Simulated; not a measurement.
# SiBr4: a trial structure relaxed

Aim: relax SiBr4 from this start, structure listed in a database for this formula (Pa-3, No. 205), and see where it ends.

Program: an electronic-structure code. Level of theory: DFT PBE, scalar-relativistic, plane waves, PAW. These are calculated values, not measurements.

### 1 The structure to begin with

It takes space group Pa-3 (No. 205, cubic). Conventional cell: a = 11.243 Å, b = 11.243 Å, c = 11.243 Å, α = 90.00°, β = 90.00°, γ = 90.00°. Si (site symmetry 3) is surrounded by 4 Br at 2.19 to 2.20 Å. Around Br (site symmetry 3) lie 1 Si at 2.19 Å. Br (site symmetry 1) is surrounded by 1 Si at 2.20 Å.

Coordinates:

```
CELL_PARAMETERS angstrom
11.24254 0.00000 0.00000
0.00000 11.24254 0.00000
0.00000 0.00000 11.24254
ATOMIC_POSITIONS crystal
Si 0.36746 0.63254 0.13254
Si 0.13254 0.13254 0.13254
Si 0.86746 0.86746 0.86746
Si 0.13254 0.36746 0.63254
Si 0.63254 0.13254 0.36746
Si 0.86746 0.63254 0.36746
Si 0.36746 0.86746 0.63254
Si 0.63254 0.36746 0.86746
Br 0.25482 0.75482 0.74518
Br 0.74510 0.47274 0.98773
Br 0.51227 0.24510 0.47274
Br 0.75490 0.97274 0.98773
Br 0.02726 0.01227 0.24510
Br 0.74518 0.24518 0.25482
Br 0.74518 0.25482 0.75482
Br 0.51227 0.25490 0.97274
Br 0.02726 0.48773 0.74510
Br 0.47274 0.51227 0.24510
Br 0.52726 0.48773 0.75490
Br 0.97274 0.51227 0.25490
Br 0.98773 0.74510 0.47274
Br 0.25490 0.97274 0.51227
Br 0.52726 0.01227 0.25490
Br 0.24510 0.47274 0.51227
Br 0.24518 0.24518 0.24518
Br 0.24518 0.25482 0.74518
Br 0.01227 0.25490 0.52726
Br 0.75490 0.52726 0.48773
Br 0.97274 0.98773 0.75490
Br 0.01227 0.24510 0.02726
Br 0.74510 0.02726 0.48773
Br 0.24510 0.02726 0.01227
Br 0.47274 0.98773 0.74510
Br 0.75482 0.74518 0.25482
Br 0.48773 0.75490 0.52726
Br 0.25482 0.74518 0.24518
Br 0.75482 0.75482 0.75482
Br 0.98773 0.75490 0.97274
Br 0.25490 0.52726 0.01227
Br 0.48773 0.74510 0.02726
```

### 2 Quick check of gap, pressure and forces

input.yaml

```yaml
crystal:
  lattice:
    - [11.24254051, 0.0, 0.0]
    - [0.0, 11.24254051, 0.0]
    - [0.0, 0.0, 11.24254051]
  atoms:
    - { symbol: Si, position: [0.3674637, 0.6325363, 0.1325363] }
    - { symbol: Si, position: [0.1325363, 0.1325363, 0.1325363] }
    - { symbol: Si, position: [0.8674637, 0.8674637, 0.8674637] }
    - { symbol: Si, position: [0.1325363, 0.3674637, 0.6325363] }
    - { symbol: Si, position: [0.6325363, 0.1325363, 0.3674637] }
    - { symbol: Si, position: [0.8674637, 0.6325363, 0.3674637] }
    - { symbol: Si, position: [0.3674637, 0.8674637, 0.6325363] }
    - { symbol: Si, position: [0.6325363, 0.3674637, 0.8674637] }
    - { symbol: Br, position: [0.25482463, 0.75482463, 0.74517537] }
    - { symbol: Br, position: [0.74510273, 0.47274215, 0.98773234] }
    - { symbol: Br, position: [0.51226766, 0.24510273, 0.47274215] }
    - { symbol: Br, position: [0.75489727, 0.97274215, 0.98773234] }
    - { symbol: Br, position: [0.02725785, 0.01226766, 0.24510273] }
    - { symbol: Br, position: [0.74517537, 0.24517537, 0.25482463] }
    - { symbol: Br, position: [0.74517537, 0.25482463, 0.75482463] }
    - { symbol: Br, position: [0.51226766, 0.25489727, 0.97274215] }
    - { symbol: Br, position: [0.02725785, 0.48773234, 0.74510273] }
    - { symbol: Br, position: [0.47274215, 0.51226766, 0.24510273] }
    - { symbol: Br, position: [0.52725785, 0.48773234, 0.75489727] }
    - { symbol: Br, position: [0.97274215, 0.51226766, 0.25489727] }
    - { symbol: Br, position: [0.98773234, 0.74510273, 0.47274215] }
    - { symbol: Br, position: [0.25489727, 0.97274215, 0.51226766] }
    - { symbol: Br, position: [0.52725785, 0.01226766, 0.25489727] }
    - { symbol: Br, position: [0.24510273, 0.47274215, 0.51226766] }
    - { symbol: Br, position: [0.24517537, 0.24517537, 0.24517537] }
    - { symbol: Br, position: [0.24517537, 0.25482463, 0.74517537] }
    - { symbol: Br, position: [0.01226766, 0.25489727, 0.52725785] }
    - { symbol: Br, position: [0.75489727, 0.52725785, 0.48773234] }
    - { symbol: Br, position: [0.97274215, 0.98773234, 0.75489727] }
    - { symbol: Br, position: [0.01226766, 0.24510273, 0.02725785] }
    - { symbol: Br, position: [0.74510273, 0.02725785, 0.48773234] }
    - { symbol: Br, position: [0.24510273, 0.02725785, 0.01226766] }
    - { symbol: Br, position: [0.47274215, 0.98773234, 0.74510273] }
    - { symbol: Br, position: [0.75482463, 0.74517537, 0.25482463] }
    - { symbol: Br, position: [0.48773234, 0.75489727, 0.52725785] }
    - { symbol: Br, position: [0.25482463, 0.74517537, 0.24517537] }
    - { symbol: Br, position: [0.75482463, 0.75482463, 0.75482463] }
    - { symbol: Br, position: [0.98773234, 0.75489727, 0.97274215] }
    - { symbol: Br, position: [0.25489727, 0.52725785, 0.01226766] }
    - { symbol: Br, position: [0.48773234, 0.74510273, 0.02725785] }
basis:
  ecutwfc: 420
kpoints:
  mp_grid: { grid: [2, 2, 2] }
hamiltonian:
  xc: pbe
scf:
  occupations: { method: gaussian, width: 0.1 }
  lower_state_search: "off"
output:
  forces: true
  stress: true
  eigenvalues: true
```

Started as:

```
$ dft run input.yaml --threads 1 --pin off --max-ram 2560MiB --backend cpu --events-out ev --progress --plain --runs-dir out
```

The program printed:

```text
Warning: RAYON_NUM_THREADS=1 ignored (pool sized by the plan → 1); use --threads N
Engine: dft, aarch64-unknown-linux-gnu
Pseudopotentials: kind: paw
Pseudopotential: Si, paw, valence charge 4, recommended cutoff 420 eV (normal), Si.paw
Pseudopotential: Br, paw, valence charge 7, recommended cutoff 420 eV (normal), Br.paw
Functional definition: PBE
  parameter kappa = 0.804
  parameter beta = 0.06672455060314922
  exchange = pbe_x(kappa = kappa, mu = beta*pi^2/3)
  correlation = pbe_c(beta = beta)
Crystal: 40 atoms, lattice volume = 1420.998 Å³
Basis set: ecut = 420 eV, 27633 PW (Γ), exchange–correlation on 160×160×160 points (8 copies of the dense FFT grid, shifted against one another)
Bands: 168, of which v1, the nominal top of the filled ones, is band 128 counted from 1 (127 counted from 0)
Symmetry: 24 space group operations
Space group: Pa-3 (ITA 205), of the structure as read, at distance tolerance 1.1e-4 Å
k-points: 4 of 8
Non-local potential: Si, projectors of the file, l = 0: 2, l = 1: 2, l = 2: 2
Non-local potential: Br, projectors of the file, l = 0: 2, l = 1: 2, l = 2: 2
PAW form: soft (Blöchl's): semilocal exchange-correlation on the pseudo side does not see the compensation charge
PAW one-centre angular grid: Si, 110 points (default); XC on 64 Gauss nodes
PAW one-centre angular grid: Br, 110 points (default); XC on 64 Gauss nodes
Initial density: superposition of atomic densities (neutral atoms: chi_scale 0, normalization atom), corrected by the library's trained network
Initial wavefunctions: pseudopotential atomic-orbital guess
Functional: x = pbe(κ = 0.804, μ = 0.2195149727645171), c = pbe(β = 0.06672455060314922)
SCF iter   1: F=—  HF=-94180.927295 eV  |F-HF|=—  |Δ(HF+E_count)|=         —  Δρ=7.55e-4  dr2=1.05e-2  ethr=1.77e-3  ⟨swp⟩=10.2  Hψ=4205  notcnv=0  defer=2
preconditioner: auto → Resta (q_TF=auto, 2.050 Å⁻¹)  ε∞=3.1  [insulator: Δε(μ)=4.171 eV  Ē_g=10.906 eV  σ=0.100 eV  W_gap=1.00  n_scr=202 (ndim 8)  ℏωp=15.8 eV  f_vac=0.044  D(μ)=0.00/eV (n_scr^D=0)  ε∞_Penn≈3.1]
SCF iter   2: F=—  HF=-94180.924615 eV  |F-HF|=—  |Δ(HF+E_count)|=   2.68e-3  Δρ=3.25e-4  dr2=1.38e-3  ethr=4.10e-6  ⟨swp⟩=3.0  Hψ=1340  notcnv=0  defer=2
SCF iter   3: F=—  HF=-94180.925928 eV  |F-HF|=—  |Δ(HF+E_count)|=   1.31e-3  Δρ=1.64e-4  dr2=2.29e-4  ethr=5.41e-7  ⟨swp⟩=2.5  Hψ=1068  notcnv=0
automatic band count: iteration 3 solves 148 bands in place of 168: the levels show a gap, and the empty bands left out lie too high to hold charge; the band table lists the bands solved (type scf.n_extra_bands for more)
SCF iter   4: F=—  HF=-94180.926702 eV  |F-HF|=—  |Δ(HF+E_count)|=   7.74e-4  Δρ=3.55e-5  dr2=2.61e-5  ethr=8.96e-8  ⟨swp⟩=2.0  Hψ=1056  notcnv=0
SCF iter   5: F=—  HF=-94180.925261 eV  |F-HF|=—  |Δ(HF+E_count)|=   1.44e-3  Δρ=7.88e-6  dr2=1.26e-6  ethr=1.02e-8  ⟨swp⟩=2.0  Hψ=991  notcnv=0
SCF iter   6: F=-94180.925265 eV  HF=-94180.925265 eV  |F-HF|=1.26e-8  |Δ(HF+E_count)|=   3.20e-6  Δρ=1.73e-6  dr2=8.96e-8  ethr=3.91e-11  ⟨swp⟩=9.2  Hψ=3291  notcnv=0
SCF 1 converged in 6 iterations: F = -94180.925265 eV  dr2 = 8.96e-8
SCF converged after 6 iterations
Free energy (F): -94180.925265 eV
Harris-Foulkes:  -94180.925265 eV  (|F-HF|=1.26e-8)
Internal energy: -94180.925265 eV  (E = F + TS)
E sigma→0 (E₀):  -94180.925265 eV
Fermi energy:    2.325631 eV
--- Per-component energies (eV) ---
  E_band       = -1159.713646
  E_kinetic    = 4593.468244
  E_local      = -9257.287580  (includes V_loc(G=0)·N_el)
  E_nonlocal   = 2451.167955
  E_hartree    = 2558.766581
  E_xc         = -8891.553269
  E_vxc        = -3669.570206  (∫ρ·V_xc dr)
  E_paw        = -75998.387185  (= ΣΔE_a)
  E_vpaw       = -395.020975  (= ΣTr[D̂ρ^β])
  E_aug_tail   = 0.000040  (compensation charges beyond the density's cutoff)
  E_ewald      = -9637.100051
  E_smearing   = -0.000000  (= −TS)
  E_closure    = 0.000000  (closes the sum)
  Σ components = -94180.925265   (vs F -94180.925265, Δ=0.00e0)
--- Forces (eV/Å), atoms counted from 1 ---
  atom   1  Si    -0.00132718     0.00132718     0.00132718
  atom   2  Si     0.00132718     0.00132718     0.00132718
  atom   3  Si    -0.00132718    -0.00132718    -0.00132718
  atom   4  Si     0.00132718    -0.00132718     0.00132718
  atom   5  Si     0.00132718     0.00132718    -0.00132718
  atom   6  Si    -0.00132718     0.00132718    -0.00132718
  atom   7  Si    -0.00132718    -0.00132718     0.00132718
  atom   8  Si     0.00132718    -0.00132718    -0.00132718
  atom   9  Br    -0.11506523    -0.11506523     0.11506523
  atom  10  Br     0.13076455     0.12467134     0.13046584
  atom  11  Br    -0.13046584     0.13076455     0.12467134
  atom  12  Br    -0.13076455     0.12467134     0.13046584
  atom  13  Br    -0.12467134    -0.13046584     0.13076455
  atom  14  Br     0.11506523     0.11506523    -0.11506523
  atom  15  Br     0.11506523    -0.11506523    -0.11506523
  atom  16  Br    -0.13046584    -0.13076455     0.12467134
  atom  17  Br    -0.12467134     0.13046584     0.13076455
  atom  18  Br     0.12467134    -0.13046584     0.13076455
  atom  19  Br    -0.12467134     0.13046584    -0.13076455
  atom  20  Br     0.12467134    -0.13046584    -0.13076455
  atom  21  Br     0.13046584     0.13076455     0.12467134
  atom  22  Br    -0.13076455     0.12467134    -0.13046584
  atom  23  Br    -0.12467134    -0.13046584    -0.13076455
  atom  24  Br     0.13076455     0.12467134    -0.13046584
  atom  25  Br     0.11506523     0.11506523     0.11506523
  atom  26  Br     0.11506523    -0.11506523     0.11506523
  atom  27  Br    -0.13046584    -0.13076455    -0.12467134
  atom  28  Br    -0.13076455    -0.12467134     0.13046584
  atom  29  Br     0.12467134     0.13046584    -0.13076455
  atom  30  Br    -0.13046584     0.13076455    -0.12467134
  atom  31  Br     0.13076455    -0.12467134     0.13046584
  atom  32  Br     0.13076455    -0.12467134    -0.13046584
  atom  33  Br     0.12467134     0.13046584     0.13076455
  atom  34  Br    -0.11506523     0.11506523    -0.11506523
  atom  35  Br     0.13046584    -0.13076455    -0.12467134
  atom  36  Br    -0.11506523     0.11506523     0.11506523
  atom  37  Br    -0.11506523    -0.11506523    -0.11506523
  atom  38  Br     0.13046584    -0.13076455     0.12467134
  atom  39  Br    -0.13076455    -0.12467134    -0.13046584
  atom  40  Br     0.13046584     0.13076455    -0.12467134
  max |Σ_I F_I| component: 2.50e-16 eV/Å
--- Stress (GPa, compression-positive) ---
        1.339682      -0.000000       0.000000
       -0.000000       1.339682       0.000000
        0.000000       0.000000       1.339682
  P = ⅓ Tr σ = 1.3397 GPa (13.397 kbar)
--- Band table (eV) ---
  k-point 0: bands = ["-14.1696", "-14.0466", "-14.0466", "-14.0466", "-14.0378", "-14.0378", "-14.0378", "-14.0094", "-13.1816", "-13.1816", "-13.1816", "-13.1564", "-13.1564", "-13.1564", "-13.1397", "-13.1256", "-13.1256", "-13.1256", "-13.1168", "-13.1168", "-13.1089", "-13.1089", "-13.1089", "-13.0629", "-13.0629", "-13.0588", "-13.0588", "-13.0588", "-13.0468", "-13.0468", "-13.0468", "-13.0450", "-6.2504", "-6.1017", "-6.1017", "-6.1017", "-6.0863", "-6.0810", "-6.0810", "-6.0810", "-3.2052", "-3.2052", "-3.2052", "-3.1232", "-3.0878", "-3.0878", "-3.0878", "-3.0359", "-3.0005", "-3.0005", "-3.0005", "-2.9944", "-2.9944", "-2.9112", "-2.9112", "-2.9112", "-2.9016", "-2.9016", "-2.9016", "-2.8554", "-2.8554", "-2.7925", "-2.7925", "-2.7925", "-1.4482", "-1.4482", "-1.4482", "-1.2079", "-1.2079", "-1.2079", "-1.1984", "-1.1984", "-1.1529", "-1.1529", "-1.1529", "-1.1160", "-1.1160", "-1.1160", "-1.0776", "-1.0776", "-0.9204", "-0.9204", "-0.9204", "-0.9130", "-0.8074", "-0.8074", "-0.8074", "-0.7081", "-0.7081", "-0.7081", "-0.7034", "-0.7034", "-0.5058", "-0.5058", "-0.5058", "-0.4410", "-0.4410", "-0.4410", "-0.4094", "-0.4094", "-0.3377", "-0.2587", "-0.1720", "-0.1720", "-0.1720", "-0.1244", "-0.1244", "-0.1244", "-0.1185", "-0.0804", "-0.0804", "-0.0804", "-0.0077", "-0.0077", "-0.0077", "0.0939", "0.0939", "0.0939", "0.1406", "0.1406", "0.1618", "0.1618", "0.1764", "0.1764", "0.1764", "0.2402", "0.2402", "0.2402", "4.4084", "4.7662", "4.7662", "4.7662", "4.7935", "4.7935", "4.7935", "4.8473", "5.5766", "5.7813", "5.7813", "6.1953", "6.1953", "6.1953", "6.2800", "6.2800", "6.2800", "6.3958", "6.4311", "6.4311"]
  k-point 1: bands = ["-14.1223", "-14.1223", "-14.0427", "-14.0427", "-14.0308", "-14.0308", "-14.0232", "-14.0232", "-13.1917", "-13.1917", "-13.1574", "-13.1574", "-13.1477", "-13.1477", "-13.1375", "-13.1375", "-13.1272", "-13.1272", "-13.1013", "-13.1013", "-13.0844", "-13.0844", "-13.0823", "-13.0823", "-13.0784", "-13.0784", "-13.0708", "-13.0708", "-13.0599", "-13.0599", "-13.0478", "-13.0478", "-6.1892", "-6.1892", "-6.0974", "-6.0974", "-6.0781", "-6.0781", "-6.0777", "-6.0777", "-3.1907", "-3.1907", "-3.1803", "-3.1803", "-3.1122", "-3.1122", "-3.0500", "-3.0500", "-3.0201", "-3.0201", "-2.9816", "-2.9816", "-2.9374", "-2.9374", "-2.8953", "-2.8953", "-2.8899", "-2.8899", "-2.8706", "-2.8706", "-2.8311", "-2.8311", "-2.8299", "-2.8299", "-1.4401", "-1.4401", "-1.3676", "-1.3676", "-1.2841", "-1.2841", "-1.2552", "-1.2552", "-1.1644", "-1.1644", "-1.1198", "-1.1198", "-1.0775", "-1.0775", "-1.0402", "-1.0402", "-0.8942", "-0.8942", "-0.8209", "-0.8209", "-0.7930", "-0.7930", "-0.7249", "-0.7249", "-0.6818", "-0.6818", "-0.5966", "-0.5966", "-0.5483", "-0.5483", "-0.5222", "-0.5222", "-0.4334", "-0.4334", "-0.4076", "-0.4076", "-0.2795", "-0.2795", "-0.2465", "-0.2465", "-0.1377", "-0.1377", "-0.1189", "-0.1189", "-0.0944", "-0.0944", "-0.0298", "-0.0298", "-0.0230", "-0.0230", "0.0485", "0.0485", "0.0701", "0.0701", "0.1143", "0.1143", "0.1222", "0.1222", "0.1629", "0.1629", "0.1758", "0.1758", "0.2100", "0.2100", "4.6754", "4.6754", "4.7769", "4.7769", "4.8011", "4.8011", "4.8489", "4.8489", "5.8705", "5.8705", "5.9899", "5.9899", "6.0805", "6.0805", "6.1841", "6.1841", "6.3131", "6.3131", "6.3373", "6.3373"]
  k-point 2: bands = ["-14.0868", "-14.0868", "-14.0868", "-14.0868", "-14.0244", "-14.0244", "-14.0244", "-14.0244", "-13.1774", "-13.1774", "-13.1774", "-13.1774", "-13.1278", "-13.1278", "-13.1278", "-13.1278", "-13.1028", "-13.1028", "-13.1028", "-13.1028", "-13.0892", "-13.0892", "-13.0892", "-13.0892", "-13.0847", "-13.0847", "-13.0847", "-13.0847", "-13.0596", "-13.0596", "-13.0596", "-13.0596", "-6.1457", "-6.1457", "-6.1457", "-6.1457", "-6.0756", "-6.0756", "-6.0756", "-6.0756", "-3.1689", "-3.1689", "-3.1689", "-3.1689", "-3.0931", "-3.0931", "-3.0931", "-3.0931", "-3.0126", "-3.0126", "-3.0126", "-3.0126", "-2.9321", "-2.9321", "-2.9321", "-2.9321", "-2.8742", "-2.8742", "-2.8742", "-2.8742", "-2.8191", "-2.8191", "-2.8191", "-2.8191", "-1.3700", "-1.3700", "-1.3700", "-1.3700", "-1.2836", "-1.2836", "-1.2836", "-1.2836", "-1.1149", "-1.1149", "-1.1149", "-1.1149", "-1.0464", "-1.0464", "-1.0464", "-1.0464", "-0.8886", "-0.8886", "-0.8886", "-0.8886", "-0.8144", "-0.8144", "-0.8144", "-0.8144", "-0.6607", "-0.6607", "-0.6607", "-0.6607", "-0.5140", "-0.5140", "-0.5140", "-0.5140", "-0.3711", "-0.3711", "-0.3711", "-0.3711", "-0.3100", "-0.3100", "-0.3100", "-0.3100", "-0.1240", "-0.1240", "-0.1240", "-0.1240", "-0.0274", "-0.0274", "-0.0274", "-0.0274", "0.0285", "0.0285", "0.0285", "0.0285", "0.0981", "0.0981", "0.0981", "0.0981", "0.1333", "0.1333", "0.1333", "0.1333", "0.1702", "0.1702", "0.1702", "0.1702", "4.7517", "4.7517", "4.7517", "4.7517", "4.8195", "4.8195", "4.8195", "4.8195", "6.0437", "6.0437", "6.0437", "6.0437", "6.1528", "6.1528", "6.1528", "6.1528", "6.2046", "6.2046", "6.2046", "6.2046"]
  k-point 3: bands = ["-14.0725", "-14.0725", "-14.0725", "-14.0725", "-14.0407", "-14.0407", "-14.0407", "-14.0407", "-13.1690", "-13.1690", "-13.1690", "-13.1690", "-13.1249", "-13.1249", "-13.1249", "-13.1249", "-13.0897", "-13.0897", "-13.0897", "-13.0897", "-13.0872", "-13.0872", "-13.0872", "-13.0872", "-13.0868", "-13.0868", "-13.0868", "-13.0868", "-13.0819", "-13.0819", "-13.0819", "-13.0819", "-6.1229", "-6.1229", "-6.1229", "-6.1229", "-6.0989", "-6.0989", "-6.0989", "-6.0989", "-3.1174", "-3.1174", "-3.1174", "-3.1174", "-3.1078", "-3.1078", "-3.1078", "-3.1078", "-3.0220", "-3.0220", "-3.0220", "-3.0220", "-3.0133", "-3.0133", "-3.0133", "-3.0133", "-2.8708", "-2.8708", "-2.8708", "-2.8708", "-2.7693", "-2.7693", "-2.7693", "-2.7693", "-1.2345", "-1.2345", "-1.2345", "-1.2345", "-1.2120", "-1.2120", "-1.2120", "-1.2120", "-1.1134", "-1.1134", "-1.1134", "-1.1134", "-1.0939", "-1.0939", "-1.0939", "-1.0939", "-1.0358", "-1.0358", "-1.0358", "-1.0358", "-1.0066", "-1.0066", "-1.0066", "-1.0066", "-0.4977", "-0.4977", "-0.4977", "-0.4977", "-0.4953", "-0.4953", "-0.4953", "-0.4953", "-0.3948", "-0.3948", "-0.3948", "-0.3948", "-0.3158", "-0.3158", "-0.3158", "-0.3158", "-0.1609", "-0.1609", "-0.1609", "-0.1609", "-0.0377", "-0.0377", "-0.0377", "-0.0377", "0.0877", "0.0877", "0.0877", "0.0877", "0.1066", "0.1066", "0.1066", "0.1066", "0.1276", "0.1276", "0.1276", "0.1276", "0.1959", "0.1959", "0.1959", "0.1959", "4.7700", "4.7700", "4.7700", "4.7700", "4.7809", "4.7809", "4.7809", "4.7809", "6.0490", "6.0490", "6.0490", "6.0490", "6.2002", "6.2002", "6.2002", "6.2002", "6.2595", "6.2595", "6.2595", "6.2595"]
```

Run time: 56 s. Hardware: 1 thread of Arm Neoverse V2, shared host; peak memory 1.9 GiB.

From the probe: pressure 1.3 GPa, largest force 0.22 eV/Å, gap on this mesh 4.17 eV.

(Part 1 of 3 ends here.)
